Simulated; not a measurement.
# C2H9InSi: a short trajectory

Aim: follow C2H9InSi for 20 steps with a Langevin thermostat (500 K) and see how far bonds stretch and how energy moves between motion and potential.

Method: r2SCAN/def2-SVP; program: unnamed code, Gaussian basis.

## (1) Structure used throughout

The geometry comes from an earlier relaxation with PBE0-D4 in a triple-zeta def2 set; it is a stationary point, not always the lowest conformer. In takes the def2 core potential; no spin-orbit term is included.

13 atoms, charge 0, spin multiplicity 1.

Atoms are counted from 1 here; the program's logs count them from 0.

Bond lengths: Si1–C2 1.868 Å, Si1–H5 1.487 Å, Si1–H6 1.486 Å, Si1–H7 1.513 Å, C2–C3 1.533 Å, C2–H8 1.096 Å, C2–H9 1.097 Å, C3–In4 2.185 Å, C3–H10 1.093 Å, C3–H11 1.094 Å, In4–H12 1.727 Å, In4–H13 1.733 Å. Angles: C2–Si1–H5 115.8°, C2–Si1–H6 112.0°, C2–Si1–H7 105.5°, H5–Si1–H6 109.5°, H5–Si1–H7 107.4°, H6–Si1–H7 106.0°, Si1–C2–C3 108.5°, Si1–C2–H8 107.6°, Si1–C2–H9 110.8°, C3–C2–H8 110.8°, C3–C2–H9 112.7°, H8–C2–H9 106.4°, C2–C3–In4 109.8°, C2–C3–H10 110.9°, C2–C3–H11 111.2°, In4–C3–H10 109.0°, In4–C3–H11 109.0°, H10–C3–H11 106.9° and more.

## (2) The run

in.yaml reads:

```yaml
crystal:
  periodic: [false, false, false]
  atoms:
    - {symbol: Si, position_ang: [-1.186275, 0.678644, 0.903927]}
    - {symbol: C, position_ang: [-0.685323, -0.986044, 0.221369]}
    - {symbol: C, position_ang: [0.828901, -0.977820, -0.015539]}
    - {symbol: In, position_ang: [1.374935, 0.732216, -1.261238]}
    - {symbol: H, position_ang: [-2.647555, 0.948794, 0.945837]}
    - {symbol: H, position_ang: [-0.596851, 0.931193, 2.244996]}
    - {symbol: H, position_ang: [-0.564784, 1.699070, -0.024092]}
    - {symbol: H, position_ang: [-1.225294, -1.134358, -0.720715]}
    - {symbol: H, position_ang: [-1.004828, -1.793961, 0.891166]}
    - {symbol: H, position_ang: [1.371628, -0.916256, 0.931054]}
    - {symbol: H, position_ang: [1.156254, -1.897392, -0.509997]}
    - {symbol: H, position_ang: [2.634370, 1.833080, -0.831417]}
    - {symbol: H, position_ang: [0.544812, 0.882814, -2.775350]}
basis:
  gaussian: {orbitals: def2-SVP}
magnetization: {spin_polarized: true, initial_magnetization: 0}
hamiltonian: {xc: {name: r2SCAN}}
md: {timestep: 1 fs, n_steps: 20, ensemble: nvt_langevin, temperature: 500, initial_velocities: maxwell_boltzmann, friction: 0.01, seed: 223}
```

The run is started by

```sh
$ dft run in.yaml --threads 4 --pin off --events-out ev --progress --plain --max-ram 10444MiB
```

The program printed, shortened:

```text
Functional definition: r2SCAN
  name "r2SCAN"
  cite "Furness, Kaplan, Ning, Perdew & Sun, J. Phys. Chem. Lett. 11, 8208 (2020) doi:10.1021/acs.jpclett.0c02405"
  cite "Furness, Kaplan, Ning, Perdew & Sun, J. Phys. Chem. Lett. 11, 9248 (2020) doi:10.1021/acs.jpclett.0c03077"
  parent r2scan
[...]
1350 factors; their error is unknown
[...]
mean field -15266.64028581 eV, -561.0386824030 hartree, gradient 2.7e-5 eV, S^2 0.000000; 0 other end points of the search recorded, 0 dependent functions left out
[...]
reference -15266.64030538 eV, -561.0386831222 hartree; 28, 28 occupied and 89, 89 virtual orbitals, 1350 factors
md step     0: t =     0.00 fs  T =   461.5 K  F+E_penalty+E_count = -15266.64028581 eV  E_kin = 0.775560 eV  (31 SCF iters)
[...]
md step     5: t =     5.00 fs  T =   222.2 K  F+E_penalty+E_count = -15266.23663538 eV  E_kin = 0.373351 eV  (34 SCF iters)
[...]
md step    10: t =    10.00 fs  T =   158.6 K  F+E_penalty+E_count = -15266.08962081 eV  E_kin = 0.266538 eV  (33 SCF iters)
[...]
md step    15: t =    15.00 fs  T =   329.2 K  F+E_penalty+E_count = -15266.32451648 eV  E_kin = 0.553225 eV  (33 SCF iters)
[...]
md step    19: t =    19.00 fs  T =   343.8 K  F+E_penalty+E_count = -15266.31628725 eV  E_kin = 0.577651 eV  (33 SCF iters)
[...]
md step    20: t =    20.00 fs  T =   318.0 K  F+E_penalty+E_count = -15266.24762044 eV  E_kin = 0.534291 eV  (32 SCF iters)
Total energy: -15266.24764010 eV, -561.0242529395 hartree
Atom 0 at    -1.256856     0.655985     0.903830 Å, force    -0.315705     1.118539    -2.304377 eV/Å
Atom 1 at    -0.730674    -0.995770     0.237044 Å, force     1.205854     0.880934    -0.493702 eV/Å
Atom 2 at     0.857096    -0.976779    -0.029571 Å, force    -2.098765     0.731344     0.053944 eV/Å
Atom 3 at     1.401886     0.757731    -1.280789 Å, force     0.317669    -0.151838     0.986987 eV/Å
Atom 4 at    -2.714839     1.027945     0.776102 Å, force     0.218238    -0.191422     0.126770 eV/Å
Atom 5 at    -0.785011     0.891305     2.214939 Å, force     0.533446     0.306580     1.569417 eV/Å
Atom 6 at    -0.525282     1.761530    -0.035105 Å, force    -0.431189    -0.918292     0.696256 eV/Å
Atom 7 at    -1.358765    -1.241133    -0.631670 Å, force     0.349599     0.165823    -0.531128 eV/Å
Atom 8 at    -0.998370    -1.775274     0.916336 Å, force    -0.169642    -0.947305     1.120149 eV/Å
Atom 9 at     1.409310    -0.832066     0.909367 Å, force    -0.065990    -0.219145     0.157330 eV/Å
Atom 10 at     1.032736    -1.955457    -0.427250 Å, force     0.839251    -0.874662    -0.474745 eV/Å
Atom 11 at     2.631842     1.777680    -0.588523 Å, force     0.023827    -0.009647    -0.032322 eV/Å
Atom 12 at     0.752628     1.120751    -2.763478 Å, force    -0.406593     0.109092    -0.874579 eV/Å
Dipole moment:    -0.190464    -0.330467     0.124330 e Å
```

Run time: 1.8 min. Hardware: 4 threads of Arm Neoverse V1, shared host; peak memory 0.28 GiB.

## (3) Frames and traces

Step by step, with energies from the first frame:

```tsv
time (fs)	T (K)	potential (meV)	In4–H13 (Å)
0.0	462	0.0	1.733
1.0	423	45.2	1.699
2.0	366	179.8	1.668
3.0	260	324.0	1.645
4.0	205	405.5	1.635
5.0	222	403.7	1.642
6.0	246	371.1	1.664
7.0	255	371.5	1.697
8.0	231	421.1	1.737
9.0	201	496.4	1.779
10.0	159	550.7	1.819
11.0	161	544.4	1.852
12.0	193	494.5	1.874
13.0	212	438.6	1.884
14.0	286	379.1	1.878
15.0	329	315.8	1.859
16.0	385	259.4	1.830
17.0	387	237.5	1.792
18.0	382	264.2	1.749
19.0	344	324.0	1.703
20.0	318	392.7	1.659
```

Positions (Å) and forces (eV/Å) at 20.0 fs:

```xyz
13

Si   -1.257    0.656    0.904   -0.316    1.119   -2.304
C    -0.731   -0.996    0.237    1.206    0.881   -0.494
C     0.857   -0.977   -0.030   -2.099    0.731    0.054
In    1.402    0.758   -1.281    0.318   -0.152    0.987
H    -2.715    1.028    0.776    0.218   -0.191    0.127
H    -0.785    0.891    2.215    0.533    0.307    1.569
H    -0.525    1.762   -0.035   -0.431   -0.918    0.696
H    -1.359   -1.241   -0.632    0.350    0.166   -0.531
H    -0.998   -1.775    0.916   -0.170   -0.947    1.120
H     1.409   -0.832    0.909   -0.066   -0.219    0.157
H     1.033   -1.955   -0.427    0.839   -0.875   -0.475
H     2.632    1.778   -0.589    0.024   -0.010   -0.032
H     0.753    1.121   -2.763   -0.407    0.109   -0.875
```

## (4) Summary of results

| quantity | value |
| --- | --- |
| length | 20 steps of 1.0 fs |
| temperature, first and last frame | 462, 318 K |
| temperature, second half | mean 287 K, from 159 to 387 K |
| swing of the potential | 551 meV |
| range of In4–H13 | 1.635 to 1.884 Å |

What this shows: From 462 K at the start the temperature swings between 159 and 462 K: with 13 atoms it has no steady value yet; energy flows between kinetic and potential parts, and any thermostat adds or takes heat. In4–H13 swings most, by 0.25 Å; no bond breaks. A run of 20 fs gives no averages.
